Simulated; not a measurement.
**Mo2N: optical response**

The task, for Mo2N: compute the optical spectrum, estimate band transport and compute the clamped-ion elastic constants.

Program: an electronic-structure code. Level of theory: DFT LDA, scalar-relativistic, plane waves, PAW. These are calculated values, not measurements.

3 further runs of the same task are left out: 3 set aside as unsound or not needed.

## Step 1: The structure to begin with

The structure is trigonal, space group R-3m (No. 166). The conventional cell has a = 2.861 Å, b = 2.861 Å, c = 14.683 Å, α = 90.00°, β = 90.00°, γ = 120.00°. Around Mo (site symmetry 3m) lie 3 N at 2.12 Å. N (site symmetry -3m) has 6 Mo at 2.12 Å in its first shell of neighbours.

Structure file:

```xyz
3
Lattice="1.4304 0.8259 4.8943 -1.4304 0.8259 4.8943 0.0000 -1.6517 4.8943" Properties=species:S:1:pos:R:3 pbc="T T T"
Mo    0.0000    0.0000    3.5712
Mo    0.0000    0.0000   11.1116
N     0.0000    0.0000    0.0000
```

It goes back to an entry of the Materials Project, which need not be the stable form.

This cell was relaxed beforehand with the same method: volume 11.56 Å³/atom, gap on the mesh none (metal).

## Step 2: Dielectric function

The input, input.yaml:

```yaml
crystal:
  lattice:
    - [1.4304202981, 0.8258535442, 4.8942515199]
    - [-1.4304202981, 0.8258535442, 4.8942515199]
    - [0.0, -1.6517070884, 4.8942515199]
  atoms:
    - { symbol: Mo, position: [0.2432228621, 0.2432228621, 0.2432228621] }
    - { symbol: Mo, position: [0.7567771379, 0.7567771379, 0.7567771379] }
    - { symbol: "N", position: [0.0, 0.0, 0.0] }
basis:
  ecutwfc: 420
kpoints:
  mp_grid: { grid: [18, 18, 18] }
hamiltonian:
  xc: lda
scf:
  occupations: { method: fermi_dirac, width: 0.15 }
  n_extra_bands: 12
output:
  eigenvalues: true
  optics: { e_range: [0, 14], sigma: 0.1, nscf_kmesh: { grid: [30, 30, 30] } }
checkpoint:
  read: start.run
  write: ck
  compress: false
  write_wavefunctions: false
  write_every: 100000
```

Started as:

```
$ dft run input.yaml --threads 1 --pin off --max-ram 3072MiB --backend cpu --events-out ev --progress --plain --runs-dir out
```

Standard output:

```text
Warning: RAYON_NUM_THREADS=1 ignored (pool sized by the plan → 1); use --threads N
basis.fft_grid_basis auto: the FFT boxes are laid along the combinations [[1, 0, -1], [0, 1, -1], [0, 0, 1]] of the cell's own vectors, 2.861, 2.861 and 5.165 Å long. The dense box has 20×20×36 points. Along the cell's own vectors, as sized, it would have 36×36×36, 3.24 times as many. Of the 12 symmetry operations that the crystal satisfies within crystal.symmetry.tolerance (time reversal apart; of a slab, those that keep its plane) the dense box along the cell's own vectors carries 12, and the one as laid loses 8 of those. basis.fft_grid_basis: typed keeps the cell's own vectors: state it where this run's energies or levels are differenced outside the engine with another run's, or held beside a run that keeps those vectors.
scf.n_extra_bands = 12 over 17 filled bands (N_el = 33.0): the run solves 29 bands
Engine: dft, x86_64-unknown-linux-gnu
Pseudopotentials: kind: paw
Pseudopotential: Mo, paw, valence charge 14, recommended cutoff 420 eV (normal), Mo.paw
Pseudopotential: N, paw, valence charge 5, recommended cutoff 420 eV (normal), N.paw
Functional definition: SPW92
  exchange = slater_x
  correlation = pw_c
Crystal: 3 atoms, lattice volume = 34.690 Å³
Basis set: ecut = 420 eV, 671 PW (Γ), FFT grids on a1−a3, a2−a3, a3
Bands: 29, of which v1, the nominal top of the filled ones, is band 17 counted from 1 (16 counted from 0)
Symmetry: 12 space group operations
Space group: R-3m (ITA 166), of the structure as read, at distance tolerance 3.3e-5 Å
k-points: 580 of 5832
Non-local potential: Mo, projectors of the file, l = 0: 3, l = 1: 2, l = 2: 2, l = 3: 1
Non-local potential: N, projectors of the file, l = 0: 2, l = 1: 2, l = 2: 1
PAW form: soft (Blöchl's): semilocal exchange-correlation on the pseudo side does not see the compensation charge
PAW frozen core: Mo, regenerated for the run's functional, and the local potential with it (the file was generated under x = pbe(κ = 0.804, μ = 0.2195149727645171), c = pbe(β = 0.06672455060314922))
PAW frozen core: N, regenerated for the run's functional, and the local potential with it (the file was generated under x = pbe(κ = 0.804, μ = 0.2195149727645171), c = pbe(β = 0.06672455060314922))
PAW one-centre angular grid: Mo, 590 points (default); XC on 64 Gauss nodes
PAW one-centre angular grid: N, 110 points (default); XC on 64 Gauss nodes
Initial density: read from a saved state, or passed on in memory by an earlier SCF of this step, an earlier step, the calling program or the single point that the run made first
Initial wavefunctions: pseudopotential atomic-orbital guess
Functional: x = slater, c = lda
iter 1 solved again at ethr=2.23e-8 eV; its pass at ethr=3.10e-3 eV (dr2=7.36e-6 eV) is discarded
SCF iter   1: F=—  HF=-10060.886382 eV  |F-HF|=—  |Δ(HF+E_count)|=         —  Δρ=3.41e-7  dr2=1.74e-11  ethr=2.23e-8  ⟨swp⟩=3.2  Hψ=118828  notcnv=0
eigensolver tolerance schedule: the retry pair's looser diagonalisation over-reported the residual by 422091.25 of it (diagonalisation noise at an unbounded share of the residual, at the tolerance the schedule requests for it); recorded, not acted on — ethr = c·dr2/N_el stays at c = 1.0e-1
preconditioner: auto → Kerker (q_TF=auto, 2.706 Å⁻¹)  [metal: Δε(μ)=0.003 eV  Ē_g=13.588 eV  σ=0.150 eV  W_gap=0.00  n_scr=16 (ndim 8)  ℏωp=26.0 eV  f_vac=0.000  D(μ)=1.72/eV (n_scr^D=16)]
SCF iter   2: F=—  HF=-10060.886382 eV  |F-HF|=—  |Δ(HF+E_count)|=   1.92e-7  Δρ=1.64e-7  dr2=3.98e-12  ethr=1.00e-12  ⟨swp⟩=2.7  Hψ=28982  notcnv=0
iter 3 did not close the SCF: its close was put off for the readings that it lacked (scf_convergence_deferred on its scf_iter line)
SCF iter   3: F=-10060.886382 eV  HF=-10060.886382 eV  |F-HF|=3.64e-12  |Δ(HF+E_count)|=  7.28e-12  Δρ=1.11e-7  dr2=1.81e-12  ethr=1.00e-12  ⟨swp⟩=1.0  Hψ=16820  notcnv=0
iter 4 did not close the SCF: its close was put off for the readings that it lacked (scf_convergence_deferred on its scf_iter line)
SCF iter   4: F=-10060.886382 eV  HF=-10060.886382 eV  |F-HF|=1.82e-12  |Δ(HF+E_count)|=  3.64e-12  Δρ=5.20e-8  dr2=3.98e-13  ethr=1.00e-12  ⟨swp⟩=1.0  Hψ=16820  notcnv=0
iter 5 did not close the SCF: its close was put off for the readings that it lacked (scf_convergence_deferred on its scf_iter line)
SCF iter   5: F=-10060.886382 eV  HF=-10060.886382 eV  |F-HF|=5.46e-12  |Δ(HF+E_count)|=  1.82e-12  Δρ=3.57e-8  dr2=1.91e-13  ethr=1.00e-12  ⟨swp⟩=1.0  Hψ=16820  notcnv=0
iter 6 did not close the SCF: its close was put off for the readings that it lacked (scf_convergence_deferred on its scf_iter line)
SCF iter   6: F=-10060.886382 eV  HF=-10060.886382 eV  |F-HF|=0.00e0  |Δ(HF+E_count)|=  3.64e-12  Δρ=2.21e-8  dr2=7.24e-14  ethr=1.00e-12  ⟨swp⟩=1.0  Hψ=16820  notcnv=0
SCF iter   7: F=-10060.886382 eV  HF=-10060.886382 eV  |F-HF|=0.00e0  |Δ(HF+E_count)|=  1.82e-12  Δρ=1.35e-8  dr2=2.70e-14  ethr=1.00e-12  ⟨swp⟩=1.0  Hψ=36004  notcnv=0
SCF 1 converged in 7 iterations: F = -10060.886382 eV  dr2 = 2.70e-14
NSCF: frozen V_eff on 2496 k-points
Optics k sum: 0 of 2496 k-points
[...]
SCF converged after 7 iterations
Free energy (F): -10060.886382 eV
Harris-Foulkes:  -10060.886382 eV  (|F-HF|=0.00e0)
Internal energy: -10060.758468 eV  (E = F + TS)
E sigma→0 (E₀):  -10060.822425 eV
Entropy (-TS):   -0.127914 eV (-42.638 meV/atom)
Fermi energy:    21.334754 eV
--- Per-component energies (eV) ---
  E_band       = -57.362803
  E_kinetic    = 1019.036077
  E_local      = -1633.081196  (includes V_loc(G=0)·N_el)
  E_nonlocal   = 342.020838
  E_hartree    = 532.675971
  E_xc         = -426.326803
  E_vxc        = -535.974455  (∫ρ·V_xc dr)
  E_paw        = -6296.851392  (= ΣΔE_a)
  E_vpaw       = -314.716170  (= ΣTr[D̂ρ^β])
  E_aug_tail   = 0.000166  (compensation charges beyond the density's cutoff)
  E_ewald      = -3599.257805
  E_core_change = 1.025676  (= ΣΔE_core)
  E_smearing   = -0.127914  (= −TS)
  E_closure    = 0.000000  (closes the sum)
  Σ components = -10060.886382   (vs F -10060.886382, Δ=0.00e0)
--- Band table (eV; the first three rows and the last of 580) ---
  k-point 0: bands = ["-39.9762", "-39.8029", "-14.7122", "-13.6205", "-13.6205", "-13.5924", "-13.4964", "-13.4964", "4.5087", "13.3334", "15.9077", "15.9077", "17.4034", "19.5641", "19.7433", "19.7433", "21.0177", "21.8028", "21.8028", "22.3966", "22.3966", "25.1822", "25.1822", "28.2213", "31.7030", "33.6075", "36.3008", "37.2461", "37.2461"]
  k-point 1: bands = ["-39.9708", "-39.8000", "-14.6985", "-13.6641", "-13.6272", "-13.5819", "-13.5298", "-13.5037", "4.5436", "13.4034", "15.7140", "15.9200", "17.5448", "19.5994", "19.6660", "19.8128", "20.6553", "21.7532", "21.9134", "22.4724", "22.6005", "25.0961", "25.2290", "28.5581", "31.7957", "33.6813", "36.4061", "37.2006", "37.3450"]
  k-point 2: bands = ["-39.9551", "-39.7917", "-14.6586", "-13.7583", "-13.6464", "-13.6255", "-13.5824", "-13.5245", "4.6412", "13.5961", "15.3022", "15.9486", "17.8031", "19.3575", "19.7381", "20.0089", "20.0912", "21.7132", "21.9039", "22.6005", "23.1491", "24.9809", "25.3772", "29.3872", "31.9819", "33.9509", "36.4433", "37.2995", "37.6219"]
  k-point 579: bands = ["-39.9335", "-39.8466", "-14.3015", "-14.0405", "-13.5999", "-13.5999", "-13.5177", "-13.5177", "4.7439", "13.0466", "16.1397", "16.1397", "17.1309", "19.3820", "19.7890", "19.7890", "20.9300", "20.9300", "21.7838", "22.4406", "22.4406", "25.5964", "25.5964", "26.0384", "34.4607", "36.2876", "38.7043", "39.9810", "40.8354"]
```

Wall time 17 min (1 thread of AMD EPYC 7R43 (Zen 3), shared host); peak memory 2.1 GiB.

This is the independent-particle response: no local fields and no excitons. The Drude term is undamped. The solved bands cover transitions up to 12.0 eV in what follows. From optics.tsv, light polarised along z:

```
E (eV)      ε₁     ε₂
   0.5  -16.23  11.30
   1.0   15.43  50.61
   1.5   23.69  33.02
   2.0   -3.29  21.12
   2.5    2.77  13.66
   3.0    9.45  16.70
   3.5    6.11  15.70
   4.0    9.09  21.96
   4.5    1.66  21.52
   5.0   -4.53  19.40
   5.5   -5.87  14.62
   6.0   -6.70  11.59
   6.5   -4.70   8.41
   7.0   -5.75   7.18
   7.5   -4.21   5.10
   8.0   -3.07   3.68
   8.5   -1.72   3.56
   9.0    0.23   4.14
   9.5   -1.03   6.51
  10.0   -2.24   4.70
  10.5   -1.42   3.78
  11.0   -2.51   3.92
  11.5   -1.81   2.73
  12.0   -0.93   2.30
```

## Step 3: States by energy, for transport

Changes to input.yaml since step 2:

```diff
@@ -17,6 +17,5 @@
   occupations: { method: fermi_dirac, width: 0.15 }
-  n_extra_bands: 12
 output:
   eigenvalues: true
-  optics: { e_range: [0, 14], sigma: 0.1, nscf_kmesh: { grid: [30, 30, 30] } }
+  states_by_energy: {}
 checkpoint:
```

Started as:

```
$ dft run input.yaml --threads 1 --pin off --max-ram 3072MiB --backend cpu --events-out ev --progress --plain --runs-dir out
```

Standard output, shortened:

```text
Warning: RAYON_NUM_THREADS=1 ignored (pool sized by the plan → 1); use --threads N
[...]
band count auto-derived: 22 (N_el = 33.0; filled up to band 17; 21 by the electrons, moments and atoms)
[...]
[... 4 set-up lines as earlier in the session ...]
[...]
Crystal: 3 atoms, lattice volume = 34.690 Å³
Basis set: ecut = 420 eV, 671 PW (Γ), FFT grids on a1−a3, a2−a3, a3
Bands: 22, of which v1, the nominal top of the filled ones, is band 17 counted from 1 (16 counted from 0)
[... 2 set-up lines as earlier in the session ...]
k-points: 580 of 5832
[...]
SCF iter   1: F=—  HF=-10060.886382 eV  |F-HF|=—  |Δ(HF+E_count)|=         —  Δρ=9.95e-7  dr2=2.11e-10  ethr=8.47e-8  ⟨swp⟩=3.3  Hψ=87028  notcnv=0
[...]
SCF iter   6: F=-10060.886382 eV  HF=-10060.886382 eV  |F-HF|=3.64e-12  |Δ(HF+E_count)|=  3.64e-12  Δρ=1.33e-7  dr2=3.78e-12  ethr=1.00e-12  ⟨swp⟩=1.0  Hψ=27840  notcnv=0
[...]
NSCF: frozen V_eff on 8 k-points
SCF converged after 6 iterations
Free energy (F): -10060.886382 eV
[...]
E sigma→0 (E₀):  -10060.822425 eV
Entropy (-TS):   -0.127914 eV (-42.638 meV/atom)
Fermi energy:    21.334754 eV
[...]
--- Band table (eV; the first three rows and the last of 580) ---
  k-point 0: bands = ["-39.9762", "-39.8029", "-14.7122", "-13.6205", "-13.6205", "-13.5924", "-13.4964", "-13.4964", "4.5087", "13.3334", "15.9077", "15.9077", "17.4034", "19.5641", "19.7433", "19.7433", "21.0177", "21.8028", "21.8028", "22.3966", "22.3966", "25.1822"]
[...]
```

Wall time 15 min (1 thread of AMD EPYC 7R43 (Zen 3), shared host); peak memory 1.3 GiB.

The run writes states_by_energy.tsv. A short post-processing fills those states by a Fermi function and sums the velocity products: constant relaxation time τ, rigid bands.

```
T (K)  S xx, yy, zz (μV/K)  σ/τ xx, yy, zz (10²⁰/(Ω·m·s))  plasma energy (eV)
  300      -2.7, -2.7, 3.6                  5.8, 5.8, 3.6    5.34, 5.34, 4.18
  600      -5.6, -5.6, 6.9                  5.9, 5.9, 3.6    5.35, 5.35, 4.19
  900      -8.5, -8.5, 9.6                  5.9, 5.9, 3.6    5.36, 5.36, 4.19
```

## Step 4: The clamped-ion tensor

Changes to input.yaml since step 3:

```diff
@@ -18,9 +18,8 @@
 output:
+  forces: true
+  stress: true
   eigenvalues: true
-  states_by_energy: {}
-checkpoint:
-  read: start.run
-  write: ck
-  compress: false
-  write_wavefunctions: false
-  write_every: 100000
+elastic:
+  mode: clamped_ion
+  amplitude: 0.005
+  stencil: two_point
```

Started as:

```
$ dft run input.yaml --threads 1 --pin off --max-ram 3072MiB --backend cpu --events-out ev --progress --plain --runs-dir out
```

Standard output, shortened:

```text
Warning: RAYON_NUM_THREADS=1 ignored (pool sized by the plan → 1); use --threads N
band count auto-derived: 23 (N_el = 33.0; filled up to band 17; 21 by the electrons, moments and atoms)
[...]
[... 4 set-up lines as earlier in the session ...]
[...]
Crystal: 3 atoms, lattice volume = 34.690 Å³
Basis set: ecut = 420 eV, 671 PW (Γ)
Bands: 23, of which v1, the nominal top of the filled ones, is band 17 counted from 1 (16 counted from 0)
[... 2 set-up lines as earlier in the session ...]
k-points: 580 of 5832
[...]
SCF iter   1: F=—  HF=-10060.918208 eV  |F-HF|=—  |Δ(HF+E_count)|=         —  Δρ=2.13e-2  dr2=1.72e-1  ethr=1.77e-3  ⟨swp⟩=5.0  Hψ=60876  notcnv=0
[...]
  mechanically stable: yes (min eigenvalue of sym C = 128.87 GPa)
  strain η (Voigt 11):  stress-route row diagonal C_11 = 527.18 GPa, energy-path curvature d²(F+E_count+ΔE)/dδ²/Ω₀ = 527.16 GPa
         δ    σ_11 (GPa)             F (eV)   n_scf  n_hpsi   n_pw
    -5.000e-3      -2.6911      -10060.8849339       9  621635    687
     5.000e-3       2.5807      -10060.8849880       7  512328    693
  strain η (Voigt 33):  stress-route row diagonal C_33 = 563.98 GPa, energy-path curvature d²(F+E_count+ΔE)/dδ²/Ω₀ = 563.96 GPa
         δ    σ_33 (GPa)             F (eV)   n_scf  n_hpsi   n_pw
    -5.000e-3      -2.8624      -10060.8848235       9  231750    687
     5.000e-3       2.7774      -10060.8848747       7  193013    694
  strain η (Voigt 23):  stress-route row diagonal C_44 = 166.78 GPa, energy-path curvature d²(F+E_count+ΔE)/dδ²/Ω₀ = 166.79 GPa
         δ    σ_23 (GPa)             F (eV)   n_scf  n_hpsi   n_pw
    -5.000e-3      -0.8351      -10060.8859238       7  582579    692
     5.000e-3       0.8327      -10060.8859309       6  473094    690
```

It took 4.1 min on 1 thread of AMD EPYC 7R43 (Zen 3), shared host; peak memory 1.3 GiB.

Young's modulus by Cartesian direction:

```
direction  E (GPa)
(1, 0, 0)      359
(0, 1, 0)      359
(0, 0, 1)      389
(1, 1, 0)      359
(1, 0, 1)      412
(0, 1, 1)      383
(1, 1, 1)      429
```

## Step 5: What came out

| quantity | value |
| --- | --- |
| highest peak of ε₂ (z) above 0.3 eV | 50.6 at 1.0 eV |
| reflectivity at 2.2 eV (z) | 0.52 |
| plasma energy from the transport run at 300 K | 5.34, 4.18 eV |
| states at the chemical potential | 1.66 per eV per cell |
| C11, C12, C44 (clamped-ion) | 527, 255, 167 GPa |
| C33, C13, C66 (clamped-ion) | 564, 262, 136 GPa |
| B, G, E (Hill) (clamped-ion) | 353, 148, 391 GPa |
| Poisson ratio (clamped-ion) | 0.32 |

In words: ε₁ along z is negative up to 0.6 eV, where the metal reflects strongly; free carriers and interband transitions both shape it. The conductivity over τ varies by a factor of 1.6 between the axes. κe/(σT) is 2.45×10⁻⁸ W·Ω/K², against 2.44 for the Wiedemann–Franz law. Seebeck coefficients of a few μV/K are small differences, uncertain even in sign. With the atoms clamped, the diagonal constants are upper bounds for a structure at a true minimum. The final runs have no spin polarisation, so a magnetic state may lie lower. For a metal these values are sensitive to the k mesh.
